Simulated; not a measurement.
# RbIr3: from a guess to a relaxed structure, part 2 of 4

Where does this trial cell of RbIr3 go when cell and atoms are let free?

DFT PBE, scalar-relativistic, plane waves, PAW. Earlier steps stand in the parts before.

### 5 Final relaxation

The end of the coarse run is made exact in the group found at a tolerance of 0.06 Å and reduced to its primitive cell.

Input file input.yaml:

```yaml
crystal:
  lattice:
    - [4.1561508918, 0.0, 0.0]
    - [0.0, 4.1561508918, 0.0]
    - [0.0, 0.0, 4.1561508918]
  atoms:
    - { symbol: Rb, position: [0.0, 0.0, 0.0] }
    - { symbol: Ir, position: [0.5, 0.0, 0.5] }
    - { symbol: Ir, position: [0.0, 0.5, 0.5] }
    - { symbol: Ir, position: [0.5, 0.5, 0.0] }
basis:
  ecutwfc: 420
kpoints:
  mp_grid: { grid: [12, 12, 12] }
hamiltonian:
  xc: pbe
scf:
  occupations: { method: gaussian, width: 0.1 }
output:
  forces: true
  stress: true
  eigenvalues: true
relax:
  adjacent_minimum: "off"
  f_tol: 0.01
  max_steps: 80
  cell: { stress_tol: 0.05 }
```

Launch:

```
$ dft run input.yaml --threads 1 --pin off --max-ram 2048MiB --backend cpu --events-out ev --progress --plain --runs-dir out
```

Log, cut to the lines that bear on the results:

```text
Warning: RAYON_NUM_THREADS=1 ignored (pool sized by the plan → 1); use --threads N
[...]
Pseudopotentials: kind: paw
Pseudopotential: Rb, paw, valence charge 9, recommended cutoff 420 eV (normal), Rb.paw
Pseudopotential: Ir, paw, valence charge 17, recommended cutoff 420 eV (normal), Ir.paw
Functional definition: PBE
[...]
Crystal: 4 atoms, lattice volume = 71.792 Å³
[...]
  cell:  # Å, volume = 71.7341 Å³
    - [4.155039257819059, 2.5679065925163143e-34, 0.0]
    - [2.5679065925163143e-34, 4.155039257819059, 0.0]
    - [0.0, 0.0, 4.155039257819059]
  atoms:
    - { symbol: Rb, position: [-8.837346723799177e-46, -2.8096879797473786e-47, 0.0] }
    - { symbol: Ir, position: [0.5, 2.8101448161909345e-47, 0.5] }
    - { symbol: Ir, position: [1.8395035840738527e-46, 0.5, 0.5] }
    - { symbol: Ir, position: [0.5, 0.5, 0.0] }
```

Wall time 22 s (1 thread of Intel Xeon 6975P-C (Granite Rapids), shared host); peak memory 0.48 GiB.

Step by step:

```csv
step,energy from step 1 (eV/cell),largest force component (eV/Å),pressure (GPa),volume (Å³)
1,0.0000,0.0000,-0.11,71.79
2,0.0000,0.0000,0.22,71.62
3,0.0000,0.0000,0.00,71.73
4,0.0000,0.0000,0.00,71.73
```

Step 1 is the start. Step 4 repeats the geometry before it on a plane-wave basis chosen anew for that cell, so its energy need not be comparable with the rows above. Step 2 was tried and not accepted.

|  | before | after | change |
| --- | --- | --- | --- |
| a (Å) | 4.156 | 4.155 | 0.0 % |
| b (Å) | 4.156 | 4.155 | 0.0 % |
| c (Å) | 4.156 | 4.155 | 0.0 % |
| volume (Å³/atom) | 17.95 | 17.93 | -0.1 % |
| shortest distance (Å) | 2.939 | 2.938 | 0.0 % |
| space group (0.01 Å) | Pm-3m | Pm-3m | same |

Forces and stress were held to the start's 48 operations: a distortion of lower symmetry was not tested.

### 6 The kicked end on a coarse mesh

The end of the kicked run is made exact in the group found at a tolerance of 0.05 Å and reduced to its primitive cell.

Input file input.yaml:

```yaml
crystal:
  lattice:
    - [4.4286485279, 0.0, 0.0]
    - [0.0, 8.2884506198, 0.0]
    - [-0.2226707274, 0.0, 4.6807486725]
  atoms:
    - { symbol: Rb, position: [0.0057735721, 0.7734351506, 0.0478942272] }
    - { symbol: Rb, position: [0.0057735721, 0.2265648494, 0.0478942272] }
    - { symbol: Ir, position: [0.4426284123, 0.0, 0.6496725137] }
    - { symbol: Ir, position: [0.4714581314, 0.5, 0.067051091] }
    - { symbol: Ir, position: [0.933247073, 0.0, 0.501631895] }
    - { symbol: Ir, position: [0.0506621489, 0.5, 0.4975516111] }
    - { symbol: Ir, position: [0.5408424578, 0.6663423679, 0.5916613663] }
    - { symbol: Ir, position: [0.5408424578, 0.3336576321, 0.5916613663] }
basis:
  ecutwfc: 420
kpoints:
  mp_grid: { grid: [4, 2, 4] }
hamiltonian:
  xc: pbe
scf:
  occupations: { method: gaussian, width: 0.1 }
  lower_state_search: "off"
output:
  forces: true
  stress: true
  eigenvalues: true
```

Launch:

```
$ dft run input.yaml --threads 1 --pin off --max-ram 2048MiB --backend cpu --events-out ev --progress --plain --runs-dir out
```

Log, cut to the lines that bear on the results:

```text
[...]
SCF converged after 8 iterations
Free energy (F): -78137.654865 eV
[...]
E sigma→0 (E₀):  -78137.639773 eV
Entropy (-TS):   -0.030183 eV (-3.773 meV/atom)
Fermi energy:    14.094504 eV
[...]
--- Forces (eV/Å), atoms counted from 1 ---
  atom   1  Rb     0.18844450     0.29879239    -0.23329985
  atom   2  Rb     0.18844450    -0.29879239    -0.23329985
  atom   3  Ir    -0.87241650     0.00000000     0.55104023
[...]
  atom   5  Ir     0.06876222     0.00000000    -0.24174081
  atom   6  Ir    -0.46499064     0.00000000    -0.24120909
  atom   7  Ir     0.53808042    -0.22209870    -0.16051773
  atom   8  Ir     0.53808042     0.22209870    -0.16051773
[...]
--- Stress (GPa, compression-positive) ---
        1.159951       0.000000      -0.307579
        0.000000      -3.446500       0.000000
       -0.307580       0.000000       2.957064
  P = ⅓ Tr σ = 0.2235 GPa (2.235 kbar)
--- Band table (eV; the first three rows and the last of 20) ---
[...]
```

Run time: 8.3 s. Hardware: 1 thread of Intel Xeon 6975P-C (Granite Rapids), shared host; peak memory 0.49 GiB.

The probe gives pressure 0.2 GPa, largest force 1.03 eV/Å, gap on this mesh none (metal). A guess like this is first relaxed loosely on the coarse mesh.

### 7 Coarse relaxation (after the kick)

Changes to input.yaml since step 6:

```diff
@@ -27 +27,6 @@
   eigenvalues: true
+relax:
+  adjacent_minimum: "off"
+  f_tol: 0.04
+  max_steps: 70
+  cell: { stress_tol: 0.4 }
```

Launch:

```
$ dft run input.yaml --threads 1 --pin off --max-ram 2048MiB --backend cpu --events-out ev --progress --plain --runs-dir out
```

Log:

```text
Warning: RAYON_NUM_THREADS=1 ignored (pool sized by the plan → 1); use --threads N
Engine: dft, x86_64-unknown-linux-gnu
Pseudopotentials: kind: paw
Pseudopotential: Rb, paw, valence charge 9, recommended cutoff 420 eV (normal), Rb.paw
Pseudopotential: Ir, paw, valence charge 17, recommended cutoff 420 eV (normal), Ir.paw
Functional definition: PBE
  parameter kappa = 0.804
  parameter beta = 0.06672455060314922
  exchange = pbe_x(kappa = kappa, mu = beta*pi^2/3)
  correlation = pbe_c(beta = beta)
Crystal: 8 atoms, lattice volume = 171.815 Å³
Basis set: ecut = 420 eV, 3347 PW (Γ), exchange–correlation on 60×120×64 points (8 copies of the dense FFT grid, shifted against one another)
Bands: 72, of which v1, the nominal top of the filled ones, is band 60 counted from 1 (59 counted from 0)
Symmetry: 2 space group operations
Space group: Pm (ITA 6), of the structure as read, at distance tolerance 5.6e-5 Å
k-points: 20 of 32 (time reversal used)
Non-local potential: Rb, projectors of the file, l = 0: 3, l = 1: 2, l = 2: 2
Non-local potential: Ir, projectors of the file, l = 0: 3, l = 1: 2, l = 2: 2, l = 3: 1
PAW form: soft (Blöchl's): semilocal exchange-correlation on the pseudo side does not see the compensation charge
PAW one-centre angular grid: Rb, 110 points (default); XC on 64 Gauss nodes
PAW one-centre angular grid: Ir, 590 points (default); XC on 64 Gauss nodes
Initial density: superposition of atomic densities (neutral atoms: chi_scale 0, normalization atom), corrected by the library's trained network
Initial wavefunctions: pseudopotential atomic-orbital guess
Functional: x = pbe(κ = 0.804, μ = 0.2195149727645171), c = pbe(β = 0.06672455060314922)
SCF iter   1: F=—  HF=-78137.680497 eV  |F-HF|=—  |Δ(HF+E_count)|=         —  Δρ=1.11e-2  dr2=2.73e-1  ethr=1.77e-3  ⟨swp⟩=6.0  Hψ=5296  notcnv=0  defer=7
preconditioner: auto → LDOS  [metal: Δε(μ)=0.025 eV  Ē_g=6.355 eV  σ=0.100 eV  W_gap=0.14  n_scr=46 (ndim 8)  ℏωp=23.4 eV  f_vac=0.025  D(μ)=6.63/eV (n_scr^D=50)  β→1.0]
SCF iter   2: F=—  HF=-78137.670237 eV  |F-HF|=—  |Δ(HF+E_count)|=   1.03e-2  Δρ=5.27e-3  dr2=7.31e-2  ethr=2.27e-4  ⟨swp⟩=2.0  Hψ=2565  notcnv=0  defer=70
SCF iter   3: F=—  HF=-78137.656695 eV  |F-HF|=—  |Δ(HF+E_count)|=   1.35e-2  Δρ=1.50e-3  dr2=8.04e-3  ethr=6.09e-5  ⟨swp⟩=2.0  Hψ=2423  notcnv=0  defer=70
SCF iter   4: F=—  HF=-78137.654946 eV  |F-HF|=—  |Δ(HF+E_count)|=   1.75e-3  Δρ=3.60e-4  dr2=2.85e-4  ethr=6.70e-6  ⟨swp⟩=2.0  Hψ=2016  notcnv=0  defer=70
SCF iter   5: F=—  HF=-78137.654932 eV  |F-HF|=—  |Δ(HF+E_count)|=   1.40e-5  Δρ=8.99e-5  dr2=1.47e-5  ethr=2.38e-7  ⟨swp⟩=2.0  Hψ=1977  notcnv=0  defer=70
SCF iter   6: F=—  HF=-78137.654864 eV  |F-HF|=—  |Δ(HF+E_count)|=   6.79e-5  Δρ=3.19e-5  dr2=1.30e-6  ethr=1.22e-8  ⟨swp⟩=2.0  Hψ=2079  notcnv=0  defer=46
SCF iter   7: F=—  HF=-78137.654865 eV  |F-HF|=—  |Δ(HF+E_count)|=   9.25e-7  Δρ=1.09e-5  dr2=1.63e-7  ethr=1.08e-9  ⟨swp⟩=2.0  Hψ=2102  notcnv=0  defer=46
SCF iter   8: F=-78137.654865 eV  HF=-78137.654865 eV  |F-HF|=3.84e-9  |Δ(HF+E_count)|=   1.10e-7  Δρ=3.40e-6  dr2=1.59e-8  ethr=8.33e-11  ⟨swp⟩=9.3  Hψ=5524  notcnv=0
SCF 1 converged in 8 iterations: F = -78137.654865 eV  dr2 = 1.59e-8
relax step   1: F+E_penalty+E_count = -78137.65486492 eV  Δ(F+E_penalty+E_count) = +0.000e0 eV  max|allowed force component| = 8.724e-1 eV/Å  Δτ_max = 0.0000 Å  P = +0.224 GPa  Ω = 171.815 Å³  (8 SCF iters, dr2 threshold 1.00e-7 eV, accepted)
[... from here on, the SCF cycles and remarks between the steps are left out ...]
relax step   2: F+E_penalty+E_count = -78138.14386632 eV  Δ(F+E_penalty+E_count) = -4.890e-1 eV  max|allowed force component| = 8.000e-1 eV/Å  Δτ_max = 0.1948 Å  P = -0.051 GPa  Ω = 170.170 Å³  energy of the carried Pulay correction = +4.103e-4 eV  (9 SCF iters, dr2 threshold 8.00e-7 eV, accepted)
relax step   3: F+E_penalty+E_count = -78138.52989193 eV  Δ(F+E_penalty+E_count) = -3.860e-1 eV  max|allowed force component| = 8.201e-1 eV/Å  Δτ_max = 0.1954 Å  P = +1.378 GPa  Ω = 168.097 Å³  energy of the carried Pulay correction = +9.333e-4 eV  (8 SCF iters, dr2 threshold 8.00e-7 eV, accepted)
relax step   4: F+E_penalty+E_count = -78138.78786630 eV  Δ(F+E_penalty+E_count) = -2.580e-1 eV  max|allowed force component| = 4.604e-1 eV/Å  Δτ_max = 0.1959 Å  P = +1.071 GPa  Ω = 168.542 Å³  energy of the carried Pulay correction = +8.206e-4 eV  (8 SCF iters, dr2 threshold 8.00e-7 eV, accepted)
relax step   5: F+E_penalty+E_count = -78138.92341349 eV  Δ(F+E_penalty+E_count) = -1.355e-1 eV  max|allowed force component| = 2.629e-1 eV/Å  Δτ_max = 0.1034 Å  P = +0.597 GPa  Ω = 171.589 Å³  energy of the carried Pulay correction = +5.602e-5 eV  (8 SCF iters, dr2 threshold 8.00e-7 eV, accepted)
relax step   6: F+E_penalty+E_count = -78139.01271198 eV  Δ(F+E_penalty+E_count) = -8.930e-2 eV  max|allowed force component| = 5.415e-1 eV/Å  Δτ_max = 0.1757 Å  P = +1.545 GPa  Ω = 175.112 Å³  energy of the carried Pulay correction = -8.112e-4 eV  (9 SCF iters, dr2 threshold 8.00e-7 eV, accepted)
relax step   7: F+E_penalty+E_count = -78138.92443838 eV  Δ(F+E_penalty+E_count) = +8.827e-2 eV  max|allowed force component| = 5.493e-1 eV/Å  Δτ_max = 0.1222 Å  P = -4.172 GPa  Ω = 182.447 Å³  energy of the carried Pulay correction = -2.561e-3 eV  (8 SCF iters, dr2 threshold 8.00e-7 eV, rejected (line search))
relax step   8: F+E_penalty+E_count = -78139.04407134 eV  Δ(F+E_penalty+E_count) = -3.136e-2 eV  max|allowed force component| = 3.024e-1 eV/Å  Δτ_max = 0.0610 Å  P = +0.050 GPa  Ω = 176.907 Å³  energy of the carried Pulay correction = -1.246e-3 eV  (11 SCF iters, accepted)
relax step   9: F+E_penalty+E_count = -78139.05097101 eV  Δ(F+E_penalty+E_count) = -6.900e-3 eV  max|allowed force component| = 2.389e-1 eV/Å  Δτ_max = 0.0540 Å  P = -0.395 GPa  Ω = 176.669 Å³  energy of the carried Pulay correction = -1.189e-3 eV  (8 SCF iters, dr2 threshold 8.00e-7 eV, accepted)
relax step  10: F+E_penalty+E_count = -78139.05621260 eV  Δ(F+E_penalty+E_count) = -5.242e-3 eV  max|allowed force component| = 2.321e-1 eV/Å  Δτ_max = 0.0553 Å  P = -0.434 GPa  Ω = 176.210 Å³  energy of the carried Pulay correction = -1.078e-3 eV  (7 SCF iters, dr2 threshold 8.00e-7 eV, accepted)
relax step  11: F+E_penalty+E_count = -78139.06904301 eV  Δ(F+E_penalty+E_count) = -1.283e-2 eV  max|allowed force component| = 2.554e-1 eV/Å  Δτ_max = 0.0438 Å  P = -0.266 GPa  Ω = 174.741 Å³  energy of the carried Pulay correction = -7.206e-4 eV  (8 SCF iters, dr2 threshold 8.00e-7 eV, accepted)
relax step  12: F+E_penalty+E_count = -78139.09882286 eV  Δ(F+E_penalty+E_count) = -2.978e-2 eV  max|allowed force component| = 2.266e-1 eV/Å  Δτ_max = 0.1017 Å  P = +0.012 GPa  Ω = 170.832 Å³  energy of the carried Pulay correction = +2.448e-4 eV  (8 SCF iters, dr2 threshold 8.00e-7 eV, accepted)
relax step  13: F+E_penalty+E_count = -78139.11340504 eV  Δ(F+E_penalty+E_count) = -1.458e-2 eV  max|allowed force component| = 3.312e-1 eV/Å  Δτ_max = 0.1837 Å  P = +1.914 GPa  Ω = 164.353 Å³  energy of the carried Pulay correction = +1.894e-3 eV  (8 SCF iters, dr2 threshold 8.00e-7 eV, accepted)
relax step  14: F+E_penalty+E_count = -78139.11669738 eV  Δ(F+E_penalty+E_count) = -3.292e-3 eV  max|allowed force component| = 4.421e-1 eV/Å  Δτ_max = 0.1456 Å  P = -0.388 GPa  Ω = 169.921 Å³  energy of the carried Pulay correction = +4.728e-4 eV  (9 SCF iters, dr2 threshold 8.00e-7 eV, accepted)
relax step  15: F+E_penalty+E_count = -78139.09568722 eV  Δ(F+E_penalty+E_count) = +2.101e-2 eV  max|allowed force component| = 9.644e-1 eV/Å  Δτ_max = 0.1439 Å  P = +0.667 GPa  Ω = 169.027 Å³  energy of the carried Pulay correction = +6.979e-4 eV  (7 SCF iters, dr2 threshold 8.00e-7 eV, rejected (line search))
relax step  16: F+E_penalty+E_count = -78139.15036127 eV  Δ(F+E_penalty+E_count) = -3.366e-2 eV  max|allowed force component| = 5.324e-1 eV/Å  Δτ_max = 0.0720 Å  P = -0.130 GPa  Ω = 168.660 Å³  energy of the carried Pulay correction = +7.906e-4 eV  (11 SCF iters, accepted)
relax step  17: F+E_penalty+E_count = -78139.17022404 eV  Δ(F+E_penalty+E_count) = -1.986e-2 eV  max|allowed force component| = 3.210e-1 eV/Å  Δτ_max = 0.0283 Å  P = -0.089 GPa  Ω = 168.336 Å³  energy of the carried Pulay correction = +8.727e-4 eV  (8 SCF iters, dr2 threshold 8.00e-7 eV, accepted)
relax step  18: F+E_penalty+E_count = -78139.17123813 eV  Δ(F+E_penalty+E_count) = -1.014e-3 eV  max|allowed force component| = 1.831e-1 eV/Å  Δτ_max = 0.0281 Å  P = +0.051 GPa  Ω = 168.819 Å³  energy of the carried Pulay correction = +7.506e-4 eV  (7 SCF iters, dr2 threshold 8.00e-7 eV, accepted)
relax step  19: F+E_penalty+E_count = -78139.17513769 eV  Δ(F+E_penalty+E_count) = -3.900e-3 eV  max|allowed force component| = 6.130e-2 eV/Å  Δτ_max = 0.0138 Å  P = +0.008 GPa  Ω = 168.714 Å³  energy of the carried Pulay correction = +7.769e-4 eV  (6 SCF iters, dr2 threshold 8.00e-7 eV, accepted)
relax step  20: F+E_penalty+E_count = -78139.17541614 eV  Δ(F+E_penalty+E_count) = -2.784e-4 eV  max|allowed force component| = 1.082e-2 eV/Å  Δτ_max = 0.0025 Å  P = +0.022 GPa  Ω = 168.811 Å³  energy of the carried Pulay correction = +7.525e-4 eV  (6 SCF iters, dr2 threshold 2.35e-7 eV, accepted)
relax step  21: F+E_penalty+E_count = -78139.22719727 eV  Δ(F+E_penalty+E_count) = -5.178e-2 eV  max|allowed force component| = 8.529e-3 eV/Å  Δτ_max = 0.0000 Å  P = +0.664 GPa  Ω = 168.811 Å³  stress off target by 1.78e0 GPa  SCF on the basis re-selected at this cell (its energy is not comparable with the rows above)  (7 SCF iters)
basis re-selected at this cell: Δ(F+E_penalty+E_count) = -5.178e-2 eV, ΔP = +0.642 GPa vs the last step (what re-selecting the basis moved, of the pressure what is left beyond the Pulay correction that the steps carried, after the strain that the cell walked since its last selection, with what the two solves' SCF thresholds leave and, on support functions, any second-order correction that the steps lacked; it is no measure of the basis error at this ecutwfc). The dense FFT grid was sized anew with the basis: this SCF ran on 32×50×36 points, the steps before it on 30×60×32, so part of this shift can come from that change (see relax.cell in the input reference). This SCF's stress stands 1.78e0 GPa from its target on what of the cell is left free (relax.cell.stress_tol is 4.00e-1 GPa) and its largest allowed force component is 8.53e-3 eV/Å (relax.f_tol is 4.00e-2 eV/Å): not within both, so this SCF does not close the relaxation
Crystal: 8 atoms, lattice volume = 170.082 Å³
Basis set: ecut = 420 eV, 3319 PW (Γ), exchange–correlation on 64×100×72 points (8 copies of the dense FFT grid, shifted against one another)
iter 1 solved again at ethr=7.12e-5 eV; its pass at ethr=3.10e-3 eV (dr2=8.54e-2 eV) is discarded
SCF iter   1: F=—  HF=-78139.264325 eV  |F-HF|=—  |Δ(HF+E_count)|=         —  Δρ=6.20e-3  dr2=8.56e-2  ethr=7.12e-5  ⟨swp⟩=1.2  Hψ=6663  notcnv=0
preconditioner: auto → LDOS  [metal: Δε(μ)=0.005 eV  Ē_g=6.503 eV  σ=0.100 eV  W_gap=0.03  n_scr=46 (ndim 8)  ℏωp=23.5 eV  f_vac=0.013  D(μ)=8.73/eV (n_scr^D=90)  β→1.0]
SCF iter   2: F=—  HF=-78139.259293 eV  |F-HF|=—  |Δ(HF+E_count)|=   5.03e-3  Δρ=2.68e-3  dr2=1.69e-2  ethr=7.12e-5  ⟨swp⟩=2.0  Hψ=2213  notcnv=0
Step cancelled. What follows is not a result of the run: it is the report of the last solve that finished, which converged after 7 SCF iterations.
Free energy (F): -78139.227197 eV
Harris-Foulkes:  -78139.227197 eV  (|F-HF|=5.68e-10)
Internal energy: -78139.181893 eV  (E = F + TS)
E sigma→0 (E₀):  -78139.204545 eV
Entropy (-TS):   -0.045305 eV (-5.663 meV/atom)
Fermi energy:    14.443188 eV
--- Per-component energies (eV) ---
  E_band       = -1498.634557
  E_kinetic    = 4115.178767
  E_local      = -12448.523102  (includes V_loc(G=0)·N_el)
  E_nonlocal   = 795.974742
  E_hartree    = 4785.882733
  E_xc         = -1861.186558
  E_vxc        = -2063.603972  (∫ρ·V_xc dr)
  E_paw        = -60579.037024  (= ΣΔE_a)
  E_vpaw       = -1469.426875  (= ΣTr[D̂ρ^β])
  E_aug_tail   = 0.000377  (compensation charges beyond the density's cutoff)
  E_ewald      = -12947.471828
  E_smearing   = -0.045305  (= −TS)
  E_closure    = -0.000000  (closes the sum)
  Σ components = -78139.227197   (vs F -78139.227197, Δ=0.00e0)
--- Forces (eV/Å), atoms counted from 1 ---
  atom   1  Rb    -0.00020830     0.00008277    -0.00001074
  atom   2  Rb    -0.00020830    -0.00008277    -0.00001074
  atom   3  Ir     0.00490287    -0.00000000    -0.00508475
  atom   4  Ir    -0.00852903    -0.00000000    -0.00656467
  atom   5  Ir    -0.00248624    -0.00000000    -0.00070675
  atom   6  Ir    -0.00658563     0.00000000     0.00146170
  atom   7  Ir     0.00655690    -0.00359683     0.00546692
  atom   8  Ir     0.00655690     0.00359683     0.00546692
  max |Σ_I F_I| component: 1.79e-5 eV/Å
--- Stress (GPa, compression-positive) ---
        0.683768      -0.000000      -0.778445
       -0.000000       0.088658       0.000000
       -0.778444       0.000000       1.220849
  P = ⅓ Tr σ = 0.6644 GPa (6.644 kbar)
--- Band table (eV; the first three rows and the last of 20) ---
  k-point 0: bands = ["-77.5936", "-77.5704", "-77.4799", "-77.3351", "-77.1574", "-77.0387", "-35.2511", "-34.8156", "-34.6872", "-34.6496", "-34.4838", "-34.4078", "-34.3215", "-34.2742", "-34.1928", "-34.1160", "-34.0592", "-34.0468", "-34.0106", "-33.9675", "-33.9395", "-33.7558", "-33.7494", "-33.6675", "-11.5437", "-11.3289", "3.2257", "4.0162", "4.1913", "4.2333", "4.3944", "4.8905", "6.8803", "8.6732", "9.3958", "9.4179", "10.1262", "10.2571", "10.6185", "10.8212", "10.9808", "11.1670", "11.2204", "11.4400", "11.4741", "11.8198", "11.8342", "12.2379", "12.5816", "12.6390", "12.8522", "12.9157", "13.0644", "13.1930", "13.3125", "13.4479", "13.8680", "13.8889", "14.3298", "14.4891", "14.6376", "14.8176", "14.9873", "15.0874", "15.5941", "16.7265", "17.3571", "17.9579", "18.5283", "19.1465", "19.7191", "19.7908"]
[... 3 lines left out ...]
End of that report.
Error: SIGTERM received: cancelled by the caller after 2 completed SCF iterations
```

Run time: 3.7 min. Hardware: 1 thread of Intel Xeon 6975P-C (Granite Rapids), shared host.

It was stopped at the time limit.

[end of part 2 of 4]
